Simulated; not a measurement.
# Ionisation energy and size from Li to Ne

How do ionisation energy and radius run along this set of elements? Each needs two runs, the species and its ion; the difference of their energies is the Δ-SCF value.

Program: a radial shooting solver on a logarithmic mesh, Libxc functionals. Level of theory: Dirac Kohn-Sham, PBEsol, spin-unpolarised, spherical densities, point nucleus; open shells fill j = l - 1/2 first. These are calculated values, not measurements, unless marked.

### 1 The system

* species: Li, Be, B, C, N, O, F, Ne
* runs: 16, each species and its next ion

### 2 Li, [He] 2s1

The run's settings:

```text
Z 3
configuration [He] 2s1
relativity Dirac
functional pbe_sol,pbe_sol
spin unpolarised
j_filling energy
nucleus point
c 137.035999084
```

Started as:

```sh
python run_ks.py task.json out
```

This one command runs every case of the session in turn.

### 3 Li⁺, [He]

Settings, as their differences from step 2:

```diff
@@ -1,3 +1,3 @@
 Z 3
-configuration [He] 2s1
+configuration [He]
 relativity Dirac
```

### 4 Be, [He] 2s2

Settings, as their differences from step 3:

```diff
@@ -1,3 +1,3 @@
-Z 3
-configuration [He]
+Z 4
+configuration [He] 2s2
 relativity Dirac
```

### 5 Be⁺, [He] 2s1

Settings, as their differences from step 4:

```diff
@@ -1,3 +1,3 @@
 Z 4
-configuration [He] 2s2
+configuration [He] 2s1
 relativity Dirac
```

### 6 B, [He] 2s2 2p1

Settings, as their differences from step 5:

```diff
@@ -1,3 +1,3 @@
-Z 4
-configuration [He] 2s1
+Z 5
+configuration [He] 2s2 2p1
 relativity Dirac
```

### 7 B⁺, [He] 2s2

Settings, as their differences from step 6:

```diff
@@ -1,3 +1,3 @@
 Z 5
-configuration [He] 2s2 2p1
+configuration [He] 2s2
 relativity Dirac
```

### 8 C, [He] 2s2 2p2

Settings, as their differences from step 7:

```diff
@@ -1,3 +1,3 @@
-Z 5
-configuration [He] 2s2
+Z 6
+configuration [He] 2s2 2p2
 relativity Dirac
```

### 9 C⁺, [He] 2s2 2p1

Settings, as their differences from step 8:

```diff
@@ -1,3 +1,3 @@
 Z 6
-configuration [He] 2s2 2p2
+configuration [He] 2s2 2p1
 relativity Dirac
```

### 10 N, [He] 2s2 2p3

Settings, as their differences from step 9:

```diff
@@ -1,3 +1,3 @@
-Z 6
-configuration [He] 2s2 2p1
+Z 7
+configuration [He] 2s2 2p3
 relativity Dirac
```

### 11 N⁺, [He] 2s2 2p2

Settings, as their differences from step 10:

```diff
@@ -1,3 +1,3 @@
 Z 7
-configuration [He] 2s2 2p3
+configuration [He] 2s2 2p2
 relativity Dirac
```

### 12 O, [He] 2s2 2p4

Settings, as their differences from step 11:

```diff
@@ -1,3 +1,3 @@
-Z 7
-configuration [He] 2s2 2p2
+Z 8
+configuration [He] 2s2 2p4
 relativity Dirac
```

### 13 O⁺, [He] 2s2 2p3

Settings, as their differences from step 12:

```diff
@@ -1,3 +1,3 @@
 Z 8
-configuration [He] 2s2 2p4
+configuration [He] 2s2 2p3
 relativity Dirac
```

### 14 F, [He] 2s2 2p5

Settings, as their differences from step 13:

```diff
@@ -1,3 +1,3 @@
-Z 8
-configuration [He] 2s2 2p3
+Z 9
+configuration [He] 2s2 2p5
 relativity Dirac
```

### 15 F⁺, [He] 2s2 2p4

Settings, as their differences from step 14:

```diff
@@ -1,3 +1,3 @@
 Z 9
-configuration [He] 2s2 2p5
+configuration [He] 2s2 2p4
 relativity Dirac
```

### 16 Ne, [Ne]

Settings, as their differences from step 15:

```diff
@@ -1,3 +1,3 @@
-Z 9
-configuration [He] 2s2 2p4
+Z 10
+configuration [Ne]
 relativity Dirac
```

### 17 Ne⁺, [He] 2s2 2p5

Settings, as their differences from step 16:

```diff
@@ -1,3 +1,3 @@
 Z 10
-configuration [Ne]
+configuration [He] 2s2 2p5
 relativity Dirac
```

**Question.** What will these runs give? Wanted: for each run, species; configuration; Δ-SCF; NIST; −ε(HOMO); its level; widest level; its <r>.

The runs gave:

```tsv
species	configuration	Δ-SCF (eV)	NIST (eV)	−ε(HOMO) (eV)	its level	widest level	its <r> (bohr)
Li	[He] 2s1	5.187	5.392 (exp.)	2.822	2s1/2	2s1/2	3.95
Be	[He] 2s2	9.458	9.323 (exp.)	5.543	2s1/2	2s1/2	2.61
B	[He] 2s2 2p1	8.142	8.298 (exp.)	3.556	2p1/2	2p1/2	2.30
C	[He] 2s2 2p2	10.792	11.260 (exp.)	5.236	2p1/2	2p1/2	1.80
N	[He] 2s2 2p3	13.508	14.534 (exp.)	7.025	2p3/2	2p3/2	1.48
O	[He] 2s2 2p4	16.340	13.618 (exp.)	8.957	2p3/2	2p3/2	1.27
F	[He] 2s2 2p5	19.288	17.423 (exp.)	11.026	2p3/2	2p3/2	1.11
Ne	[Ne]	22.360	21.565 (exp.)	13.235	2p3/2	2p3/2	0.982
```

What this shows: Reference values: NIST Atomic Spectra Database (exp. measured, semi-emp. semi-empirical, theory a theoretical value adopted there). By these runs, which need not match the measured order, Ne holds its electron most tightly (22.360 eV) and Li least (5.187 eV); the widest outer orbital is the 2s1/2 of Li. The Δ-SCF values miss the measured or semi-empirical entries by +2.4 % in the signed mean; the largest miss is +20.0 % (O). Spin polarisation and multiplet splitting are left out, so open shells lie too high by an amount that depends on their filling.

**Sources of the measured values.**

NIST Atomic Spectra Database reports: ionisation energy of Li 5.39171 eV; ionisation energy of Be 9.3227 eV; ionisation energy of B 8.29802 eV; ionisation energy of C 11.2603 eV; ionisation energy of N 14.5341 eV; ionisation energy of O 13.6181 eV; ionisation energy of F 17.4228 eV; ionisation energy of Ne 21.5645 eV.

Run times: 16 timed runs behind this needed 0.02 to 0.08 s of wall time each (median 0.05 s), on one thread (processor not recorded).
